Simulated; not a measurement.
# Cu: response to strain

Cu is deformed so: zz strain of +1 %. What stress and forces result, by LAPW, PAW and all-electron datasets made for the crystal?

Program: an electronic-structure code. Level of theory: DFT PBEsol, scalar-relativistic. These are calculated values, not measurements.

## 1. The system as given

It takes space group Fm-3m (No. 225, cubic). The conventional cell has a = 3.615 Å, b = 3.615 Å, c = 3.615 Å, α = 90.00°, β = 90.00°, γ = 90.00°. Around Cu (site symmetry m-3m) lie 12 Cu at 2.56 Å.

Coordinates:

```cif
data_structure
_symmetry_space_group_name_H-M 'Fm-3m'
_symmetry_Int_Tables_number 225
_cell_length_a 3.6150
_cell_length_b 3.6150
_cell_length_c 3.6150
_cell_angle_alpha 90.000
_cell_angle_beta 90.000
_cell_angle_gamma 90.000
_cell_volume 47.24
loop_
_atom_site_label
_atom_site_type_symbol
_atom_site_symmetry_multiplicity
_atom_site_Wyckoff_symbol
_atom_site_fract_x
_atom_site_fract_y
_atom_site_fract_z
_atom_site_occupancy
Cu1 Cu 4 a 0.00000 0.00000 0.00000 1
```

The file gives the conventional cell by its symmetry; the runs use the cell typed in the input.

## 2. The deformed structure

Space group Fm-3m before, I4/mmm after.

## 3. Full-potential LAPW

File input.yaml:

```yaml
crystal:
  lattice:
    - [0.0, 1.8075, 1.825575]
    - [1.8075, 0.0, 1.825575]
    - [1.8075, 1.8075, 0.0]
  atoms:
    - { symbol: Cu, position: [0.0, 0.0, 0.0] }
kpoints:
  mp_grid: { grid: [17, 17, 17] }
  band_path:
    path:
      - [0.0, 0.0, 0.0]
      - [0.0, 0.5, 0.5]
      - [0.25, 0.75, 0.5]
      - [0.0, 0.5, 0.0]
      - [0.0, 0.0, 0.0]
      - [0.5, 0.5, 0.0]
      - [0.3725370062, 0.6274629938, 0.0]
      - [-0.3725370062, 0.3725370062, 0.0]
      - [0.0, 0.0, 0.0]
    npoints: 5
scf:
  occupations: { method: fermi_dirac, width: 0.03 }
hamiltonian:
  xc: pbesol
  pseudopotentials: { kind: all_electron, lapw: { basis_error: 0.00025 } }
output:
  forces: true
  stress: true
  eigenvalues: true
```

Command:

```console
> dft run input.yaml --threads 1 --pin off --max-ram 3072MiB --backend cpu --events-out ev --progress --plain --runs-dir out
```

Output (excerpt; [...] marks lines left out):

```text
LAPW: plane waves up to 9.455 Å⁻¹, error target 2.5e-4 eV per atom; small_component_spin mean_spin; Cu in spheres of 1.278 Å, 19 of its electrons in bands, Dirac shells []
[...]
Pseudopotentials: kind: all_electron
Pseudopotential: Cu, LAPW, valence charge 19, Koelling and Harmon's equation, gaussian nucleus
Functional definition: PBEsol
[...]
Crystal: 1 atoms, lattice volume = 11.929 Å³
Basis set: ecut = 340.6178340793844 eV, 169 PW (Γ), exchange–correlation at level 2
Bands: 14, of which v1, the nominal top of the filled ones, is band 10 counted from 1 (9 counted from 0)
Symmetry: 16 space group operations
Space group: I4/mmm (ITA 139), of the structure as read, at distance tolerance 2.3e-5 Å
k-points: 405 of 4913
[...]
SCF iter   1: F=—  HF=-44998.861690 eV  |F-HF|=—  |Δ(HF+E_count)|=         —  Δρ=4.76e-2  dr2=1.27e-1  ethr=6.69e-4  ⟨swp⟩=2.7  Hψ=40503  notcnv=0
[...]
SCF iter   7: F=-44997.882049 eV  HF=-44997.882049 eV  |F-HF|=4.51e-8  |Δ(HF+E_count)|=   6.63e-8  Δρ=4.75e-6  dr2=1.51e-9  ethr=1.17e-10  ⟨swp⟩=3.0  Hψ=16893  notcnv=0
[...]
NSCF: frozen V_eff on 41 k-points
SCF converged after 7 iterations
Free energy (F): -44997.882049 eV
[...]
E sigma→0 (E₀):  -44997.881624 eV
Entropy (-TS):   -0.000850 eV (-0.850 meV/atom)
Fermi energy:    16.280892 eV
[...]
--- Forces (eV/Å), atoms counted from 1 ---
  atom   1  Cu    -0.00000000     0.00000000     0.00000000
[...]
--- Stress (GPa, compression-positive) ---
       -7.794675      -0.000000       0.000000
       -0.000000      -7.794675       0.000000
        0.000000       0.000000      -8.408183
  P = ⅓ Tr σ = -7.9992 GPa (-79.992 kbar)
--- Band table (eV; the first three rows and the last of 405) ---
  k-point 0: bands = ["-96.0262", "-53.4949", "-53.4937", "-53.4937", "6.8471", "13.1985", "13.2467", "13.2467", "14.0350", "14.0845", "38.7131", "41.2019", "41.2343", "41.2343"]
[...]
```

It took 31 s on 1 thread of Arm Neoverse V2, shared host; peak memory 0.58 GiB.

Result: pressure -8.00 GPa; no gap.

## 4. Frozen-core PAW

File input.yaml:

```yaml
crystal:
  lattice:
    - [0.0, 1.8075, 1.825575]
    - [1.8075, 0.0, 1.825575]
    - [1.8075, 1.8075, 0.0]
  atoms:
    - { symbol: Cu, position: [0.0, 0.0, 0.0] }
kpoints:
  mp_grid: { grid: [17, 17, 17] }
scf:
  occupations: { method: fermi_dirac, width: 0.03 }
hamiltonian:
  xc: pbesol
  pseudopotentials: { kind: paw }
output:
  forces: true
  stress: true
  eigenvalues: true
  efg: { contact_densities: true }
```

Command:

```console
> dft run input.yaml --threads 1 --pin off --max-ram 3072MiB --backend cpu --events-out ev --progress --plain --runs-dir out
```

Output (excerpt; [...] marks lines left out):

```text
[...]
Pseudopotentials: kind: paw
Pseudopotential: Cu, paw, valence charge 19, recommended cutoff 420 eV (normal)
[... 1 set-up line as earlier in the session ...]
[...]
Crystal: 1 atoms, lattice volume = 11.929 Å³
Basis set: ecut = 420 eV, 259 PW (Γ), exchange–correlation on 36×36×36 points (8 copies of the dense FFT grid, shifted against one another)
Bands: 14, of which v1, the nominal top of the filled ones, is band 10 counted from 1 (9 counted from 0)
[... 2 set-up lines as earlier in the session ...]
k-points: 405 of 4913
[...]
SCF iter   1: F=—  HF=-6588.763283 eV  |F-HF|=—  |Δ(HF+E_count)|=         —  Δρ=2.18e-2  dr2=3.01e-2  ethr=1.77e-3  ⟨swp⟩=5.3  Hψ=28888  notcnv=0
[...]
SCF iter   6: F=-6588.756414 eV  HF=-6588.756414 eV  |F-HF|=9.09e-13  |Δ(HF+E_count)|=   2.10e-9  Δρ=1.94e-7  dr2=1.09e-12  ethr=9.69e-12  ⟨swp⟩=2.8  Hψ=19296  notcnv=0
[...]
SCF converged after 6 iterations
Free energy (F): -6588.756414 eV
[...]
E sigma→0 (E₀):  -6588.755990 eV
Entropy (-TS):   -0.000848 eV (-0.848 meV/atom)
Fermi energy:    16.439675 eV
[...]
--- Forces (eV/Å), atoms counted from 1 ---
  atom   1  Cu     0.00000000    -0.00000000     0.00000000
[...]
--- Stress (GPa, compression-positive) ---
       -7.793535      -0.000000       0.000000
       -0.000000      -7.793535       0.000000
        0.000000       0.000000      -8.407319
  P = ⅓ Tr σ = -7.9981 GPa (-79.981 kbar)
--- PAW observables at the nuclei: V_zz in 10²¹ V/m², potentials from the cell's mean, atoms counted from 1 ---
  atom   1  Cu V_zz =    +0.049915   η = 0.0000   by run symmetry: allowed
            electrostatic potential = -3761.191031 V   contact ρ = 147255.836652 e/Å³
--- Band table (eV; the first three rows and the last of 405) ---
  k-point 0: bands = ["-95.8710", "-53.3363", "-53.3352", "-53.3352", "7.0000", "13.3555", "13.4038", "13.4038", "14.1926", "14.2421", "38.8774", "41.2704", "41.2977", "41.2977"]
[...]
```

Wall time 4.1 s (1 thread of Arm Neoverse V2, shared host); peak memory 0.37 GiB.

In short: pressure -8.00 GPa; no gap; Vzz Cu 0.05 (η = 0.00) (10²¹ V/m²).

## 5. All-electron PAW on datasets made for the crystal

Changes to input.yaml since step 4:

```diff
@@ -13,3 +13,3 @@
   xc: pbesol
-  pseudopotentials: { kind: paw }
+  pseudopotentials: { kind: all_electron, datasets: crystal }
 output:
```

Command:

```console
> dft run input.yaml --threads 1 --pin off --max-ram 3072MiB --backend cpu --events-out ev --progress --plain --runs-dir out
```

Output (excerpt; [...] marks lines left out):

```text
[...]
[... 1 set-up line as earlier in the session ...]
Pseudopotential: Cu, paw, valence charge 19, recommended cutoff 300 eV (normal), Koelling and Harmon's equation, gaussian nucleus
[... 1 set-up line as earlier in the session ...]
[...]
Crystal: 1 atoms, lattice volume = 11.929 Å³
Basis set: ecut = 300 eV, 137 PW (Γ), exchange–correlation on 30×30×30 points (8 copies of the dense FFT grid, shifted against one another)
Bands: 10, of which v1, the nominal top of the filled ones, is band 6 counted from 1 (5 counted from 0)
[... 2 set-up lines as earlier in the session ...]
k-points: 405 of 4913
[...]
SCF iter   1: F=—  HF=-44998.818116 eV  |F-HF|=—  |Δ(HF+E_count)|=         —  Δρ=1.97e-1  dr2=3.66e0  ethr=3.30e-2  ⟨swp⟩=2.0  Hψ=23249  notcnv=0
[...]
Fermi energy:    16.281051 eV
[...]
  The terms above E_closure are by the made datasets' own strengths, without shells solved beside the bands.
--- Forces (eV/Å), atoms counted from 1 ---
  atom   1  Cu     0.00000000    -0.00000000    -0.00000000
[...]
--- Stress (GPa, compression-positive) ---
       -7.795265      -0.000000       0.000000
       -0.000000      -7.795265       0.000000
        0.000000       0.000000      -8.408870
  P = ⅓ Tr σ = -7.9998 GPa (-79.998 kbar)
  It holds what live shells' own plane waves past their cutoff add
--- PAW observables at the nuclei: V_zz in 10²¹ V/m², potentials from the cell's mean, atoms counted from 1 ---
  atom   1  Cu V_zz =    +0.039364   η = 0.0000   by run symmetry: allowed
            electrostatic potential = -3759.704440 V   contact ρ = 147326.224289 e/Å³
--- Band table (eV; the first three rows and the last of 405) ---
  k-point 0: bands = ["6.8471", "13.1988", "13.2471", "13.2471", "14.0351", "14.0846", "38.7131", "41.2019"]
[...]
```

It took 13 s on 1 thread of Arm Neoverse V2, shared host; peak memory 0.51 GiB.

Read from it: pressure -8.00 GPa; no gap; Vzz Cu 0.04 (η = 0.00) (10²¹ V/m²).

## 6. Stress and forces compared

Stress (GPa, compression positive):

```
          method     xx     yy     zz    yz    xz    xy
            LAPW  -7.79  -7.79  -8.41  0.00  0.00  0.00
             PAW  -7.79  -7.79  -8.41  0.00  0.00  0.00
crystal datasets  -7.80  -7.80  -8.41  0.00  0.00  0.00
```

```
          method  pressure (GPa)  Vzz Cu (10²¹ V/m²)  SCF cycles, all passes
            LAPW           -8.00                   –                       7
             PAW           -8.00                0.05                       6
crystal datasets           -8.00                0.04                       9
```

## 7. Outcome

```
                                 quantity                                              value
                                 pressure  LAPW -8.00, PAW -8.00, crystal datasets -8.00 GPa
largest shear or deviatoric stress (LAPW)                                           0.41 GPa
```

What this shows: The largest part of the stress beyond the pressure is 0.41 GPa in size, in the zz component. No run of the undeformed cell stands beside it, so the pressure holds what the given cell had before the change. PAW: stress within 0.01 GPa of LAPW. Crystal datasets: stress within 0.01 GPa of LAPW.
